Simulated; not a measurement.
# BH₅O₂SSi: inputs that go wrong

Aim: try 3 inputs for BH₅O₂SSi as typed, read how each ends, and find what has to change.

The runs use an electronic-structure code, Gaussian basis; the settings change from run to run.

### 1 The relaxed structure

The structure was relaxed beforehand with PBE0-D4 in a triple-zeta def2 set.

SMILES `OB(S)O[SiH3]`, 10 atoms, charge 0, spin multiplicity 1.

Atoms are counted from 1 here; the program's logs count them from 0.

Bond lengths: O1–B2 1.358 Å, O1–H6 0.959 Å, B2–S3 1.836 Å, B2–O4 1.352 Å, S3–H7 1.342 Å, O4–Si5 1.638 Å, Si5–H8 1.482 Å, Si5–H9 1.482 Å, Si5–H10 1.489 Å. Angles: B2–O1–H6 114.5°, O1–B2–S3 118.9°, O1–B2–O4 117.2°, S3–B2–O4 123.9°, B2–S3–H7 96.9°, B2–O4–Si5 142.6°, O4–Si5–H8 108.6°, O4–Si5–H9 108.6°, O4–Si5–H10 110.7°, H8–Si5–H9 110.3°, H8–Si5–H10 109.3°, H9–Si5–H10 109.3°.

Coordinates:

```xyz
10
charge 0, multiplicity 1
O    -1.47576    0.04600   -1.95274
B    -0.42192   -0.02704   -1.09900
S     1.26249   -0.27738   -1.78627
O    -0.68768    0.09234    0.22134
Si    0.02545    0.10582    1.69598
H    -1.24442   -0.04290   -2.87901
H     1.91593   -0.27959   -0.61448
H    -0.25244    1.40884    2.34402
H    -0.53678   -1.00152    2.50385
H     1.49823   -0.07586    1.56932
```

### 2 Try 1

File in.yaml:

```yaml
crystal:
  periodic: [false, false, false]
  atoms:
    - {symbol: O, position_ang: [-1.475763, 0.045995, -1.952745]}
    - {symbol: B, position_ang: [-0.421918, -0.027041, -1.098998]}
    - {symbol: S, position_ang: [1.262488, -0.277380, -1.786274]}
    - {symbol: O, position_ang: [-0.687680, 0.092338, 0.221341]}
    - {symbol: Si, position_ang: [0.025453, 0.105824, 1.695984]}
    - {symbol: H, position_ang: [1.915935, 0.020412, -0.614478]}
    - {symbol: H, position_ang: [1.915935, -0.279588, -0.614478]}
    - {symbol: H, position_ang: [-0.252445, 1.408835, 2.344020]}
    - {symbol: H, position_ang: [-0.536781, -1.001525, 2.503847]}
    - {symbol: H, position_ang: [1.498226, -0.075857, 1.569316]}
basis:
  gaussian: {orbitals: aug-pcseg-2, final_grid: {core_spheres: 8, valence_spheres: 7, degree: 23}}
hamiltonian: {xc: {name: PBE}, dispersion: d4}
scf: {lower_state_search: off}
```

Run with:

```console
$ dft run in.yaml --threads 4 --pin off --events-out ev --progress --plain --max-ram 10444MiB
```

What it wrote:

```text
Functional definition: PBE
  name "PBE"
  cite "Perdew, Burke & Ernzerhof, Phys. Rev. Lett. 77, 3865 (1996) doi:10.1103/PhysRevLett.77.3865"
  parent pbe
  parameter kappa = 0.804
  parameter beta = 0.06672455060314922
  exchange = pbe_x(kappa = kappa, mu = beta*pi^2/3)
  correlation = pbe_c(beta = beta)
these checks for a lower state are left out or cut short: stability, starts, cluster_reference, orbital_swaps, neighbouring_geometries, increment
1555 factors; their error is unknown
mean field evaluation 1: about -23520.5726 eV, gradient 9.5e1 eV
mean field evaluation 2: about -23149.4861 eV, gradient 2.9e2 eV
mean field evaluation 4: about -23491.9043 eV, gradient 1.2e2 eV
mean field evaluation 8: about -23538.0864 eV, gradient 2.9e0 eV
mean field evaluation 16: about -23538.0491 eV, gradient 3.0e-3 eV
mean field -23538.04913234 eV, -865.0073509509 hartree, gradient 6.3e-6 eV, S^2 0.000000; 0 other end points of the search recorded, 0 dependent functions left out
reference -23538.04921099 eV, -865.0073538411 hartree; 28, 28 occupied and 325, 325 virtual orbitals, 1555 factors
Total energy: -23538.29375419 eV, -865.0163406380 hartree
Checks for a lower state left out: stability, starts, cluster_reference, orbital_swaps, neighbouring_geometries, increment
```

Wall time 0.9 s (4 threads of AMD EPYC 9R45, shared host); peak memory 0.5 GiB.

What is wrong: It ended without an error, which proves nothing about the input. One atom was put on top of another. The shortest distance is 0.30 Å (H6–H7), against 0.96 Å in the relaxed molecule. Its energy is no property of the relaxed molecule. To mend it, restore the atom's position.

### 3 Try 2

File in.yaml:

```yaml
crystal:
  periodic: [false, false, false]
  atoms:
    - {symbol: O, position_ang: [-1.475763, 0.045995, -1.952745]}
    - {symbol: B, position_ang: [-0.421918, -0.027041, -1.098998]}
    - {symbol: S, position_ang: [1.262488, -0.277380, -1.786274]}
    - {symbol: O, position_ang: [-0.687680, 0.092338, 0.221341]}
    - {symbol: Si, position_ang: [0.025453, 0.105824, 1.695984]}
    - {symbol: H, position_ang: [-1.244416, -0.042903, -2.879013]}
    - {symbol: H, position_ang: [1.915935, -0.279588, -0.614478]}
    - {symbol: H, position_ang: [-0.252445, 1.408835, 2.344020]}
    - {symbol: H, position_ang: [-0.536781, -1.001525, 2.503847]}
    - {symbol: H, position_ang: [1.498226, -0.075857, 1.569316]}
basis:
  gaussian: {orbitals: aug-pcseg-2}
total_charge: 1
magnetization: {spin_polarized: true, initial_magnetization: 2}
hamiltonian: {xc: {name: PBE0-DH}}
scf: {lower_state_search: off}
output: {forces: true}
```

The command is unchanged.

What it wrote:

```text
Error: a molecule whose nuclei and cores have a total charge of 56 cannot have a net charge of 1 together with 2 unpaired electrons
```

Wall time 0.05 s (4 threads of AMD EPYC 9R45, shared host).

**Diagnosis.** The program refused the input. The number of unpaired electrons doesn't fit the electron count. Cure: make charge and initial_magnetization agree: an even electron count takes an even number of unpaired electrons.

### 4 Try 3

File in.yaml:

```yaml
crystal:
  periodic: [false, false, false]
  atoms:
    - {symbol: O, position_ang: [-1.472298, 0.099126, -1.895621]}
    - {symbol: B, position_ang: [-0.350270, -0.001752, -1.161995]}
    - {symbol: S, position_ang: [1.201928, -0.272336, -1.649148]}
    - {symbol: O, position_ang: [-0.454368, 0.130228, 0.279551]}
    - {symbol: Si, position_ang: [0.099576, 0.243623, 1.703886]}
    - {symbol: H, position_ang: [-1.198918, -0.059258, -2.693605]}
    - {symbol: H, position_ang: [2.014980, -0.219077, -0.645695]}
    - {symbol: H, position_ang: [-0.205921, 1.374867, 2.139026]}
    - {symbol: H, position_ang: [-0.760615, -1.106052, 2.702609]}
    - {symbol: H, position_ang: [1.452564, 0.018546, 1.677647]}
basis:
  gaussian: {orbitals: def2-TZVPD}
hamiltonian: {xc: {name: wPBEh}, pseudopotentials: {relativity: scalar}}
relax: {f_tol: 0.0001, max_steps: 3}
output: {forces: true}
```

Same command.

What it wrote:

```text
Functional definition: wPBEh
  name "wPBEh"
  cite "Heyd, Scuseria & Ernzerhof, J. Chem. Phys. 118, 8207 (2003) doi:10.1063/1.1564060"
  cite "Krukau, Vydrov, Izmaylov & Scuseria, J. Chem. Phys. 125, 224106 (2006) doi:10.1063/1.2404663"
  cite "Heyd & Scuseria, J. Chem. Phys. 120, 7274 (2004) doi:10.1063/1.1668634"
  cite "Ernzerhof & Perdew, J. Chem. Phys. 109, 3313 (1998) doi:10.1063/1.476928"
  cite "Perdew, Burke & Ernzerhof, Phys. Rev. Lett. 77, 3865 (1996) doi:10.1103/PhysRevLett.77.3865"
  parent pbe
  parameter a = 0.25
  parameter omega = 0.11/bohr
  exchange = wpbe_x - a*pbe_x_sr(omega) + a*exact_x_sr(omega)
  correlation = pbe_c
1399 factors; their error is unknown
199 factors; integrals over basis functions are off by at most 3.0e-7 eV
mean field evaluation 1: about -23592.7025 eV, gradient 7.4e1 eV
mean field evaluation 2: about -23569.5405 eV, gradient 1.3e2 eV
mean field evaluation 4: about -23601.5356 eV, gradient 8.3e0 eV
mean field evaluation 8: about -23601.6802 eV, gradient 2.9e-1 eV
mean field evaluation 16: about -23601.6803 eV, gradient 5.9e-5 eV
mean field -23601.68033053 eV, -867.3457543534 hartree, gradient 5.9e-5 eV, S^2 0.000000; 0 other end points of the search recorded, 0 dependent functions left out
the calculation of the forces begins
reference -23601.68040084 eV, -867.3457569374 hartree; 28, 28 occupied and 223, 223 virtual orbitals, 1399 factors
relax step   1: F+E_penalty+E_count = -23601.68033053 eV  Δ(F+E_penalty+E_count) = +0.000e0 eV  max|allowed force component| = 7.862e0 eV/Å  Δτ_max = 0.0000 Å  (30 SCF iters, accepted)
these checks for a lower state are left out or cut short: starts, cluster_reference, orbital_swaps, neighbouring_geometries, increment
1399 factors; their error is unknown
199 factors; integrals over basis functions are off by at most 3.3e-7 eV
mean field -23604.13450450 eV, -867.4359435832 hartree, gradient 1.1e-5 eV, S^2 0.000000; 0 other end points of the search recorded, 0 dependent functions left out
the calculation of the forces begins
reference -23604.13457312 eV, -867.4359461052 hartree; 28, 28 occupied and 223, 223 virtual orbitals, 1399 factors
relax step   2: F+E_penalty+E_count = -23604.13450450 eV  Δ(F+E_penalty+E_count) = -2.454e0 eV  max|allowed force component| = 4.303e0 eV/Å  Δτ_max = 0.1985 Å  (39 SCF iters, accepted)
these checks for a lower state are left out or cut short: starts, cluster_reference, orbital_swaps, neighbouring_geometries, increment
1399 factors; their error is unknown
199 factors; integrals over basis functions are off by at most 3.6e-7 eV
mean field evaluation 32: about -23604.7873 eV, gradient 1.0e-5 eV
mean field -23604.78725556 eV, -867.4599317423 hartree, gradient 1.0e-5 eV, S^2 0.000000; 0 other end points of the search recorded, 0 dependent functions left out
the calculation of the forces begins
reference -23604.78732443 eV, -867.4599342735 hartree; 28, 28 occupied and 223, 223 virtual orbitals, 1399 factors
relax step   3: F+E_penalty+E_count = -23604.78725556 eV  Δ(F+E_penalty+E_count) = -6.528e-1 eV  max|allowed force component| = 1.145e0 eV/Å  Δτ_max = 0.1352 Å  (38 SCF iters, accepted)
Error: geometry relaxation did not converge after 3 steps: max|allowed force component| = 1.15e0 eV/Å (threshold 1.0e-4). Raise `relax.max_steps` over both its present limit and 3, loosen `relax.f_tol`, or start from a geometry closer to equilibrium. Where this run's directory can be resumed (`checkpoint.write`), a resume goes on for up to `relax.max_steps` more
```

Run time: 7 s. Hardware: 4 threads of AMD EPYC 9R45, shared host; peak memory 0.92 GiB.

Diagnosis: It stopped unconverged. The relaxation is allowed too few steps for its threshold. The start was also shaken off the relaxed geometry, so there is far to go. To mend it, raise relax.max_steps.

### 5 Summary

```csv
try,level,ended,cause,time
1,PBE/aug-pcseg-2,converged,one atom was put on top of another,0.9 s
2,PBE0-DH/aug-pcseg-2,refused,the number of unpaired electrons doesn't fit the electron count,0.05 s
3,wPBEh/def2-TZVPD,not converged,the relaxation is allowed too few steps for its threshold,7 s
```

In words: 1 converged, 1 refused, 1 not converged. A refusal costs next to no computing time. The dangerous case is the input that converges on a wrong geometry, charge, spin, basis or grid: often only a look at the input shows it.
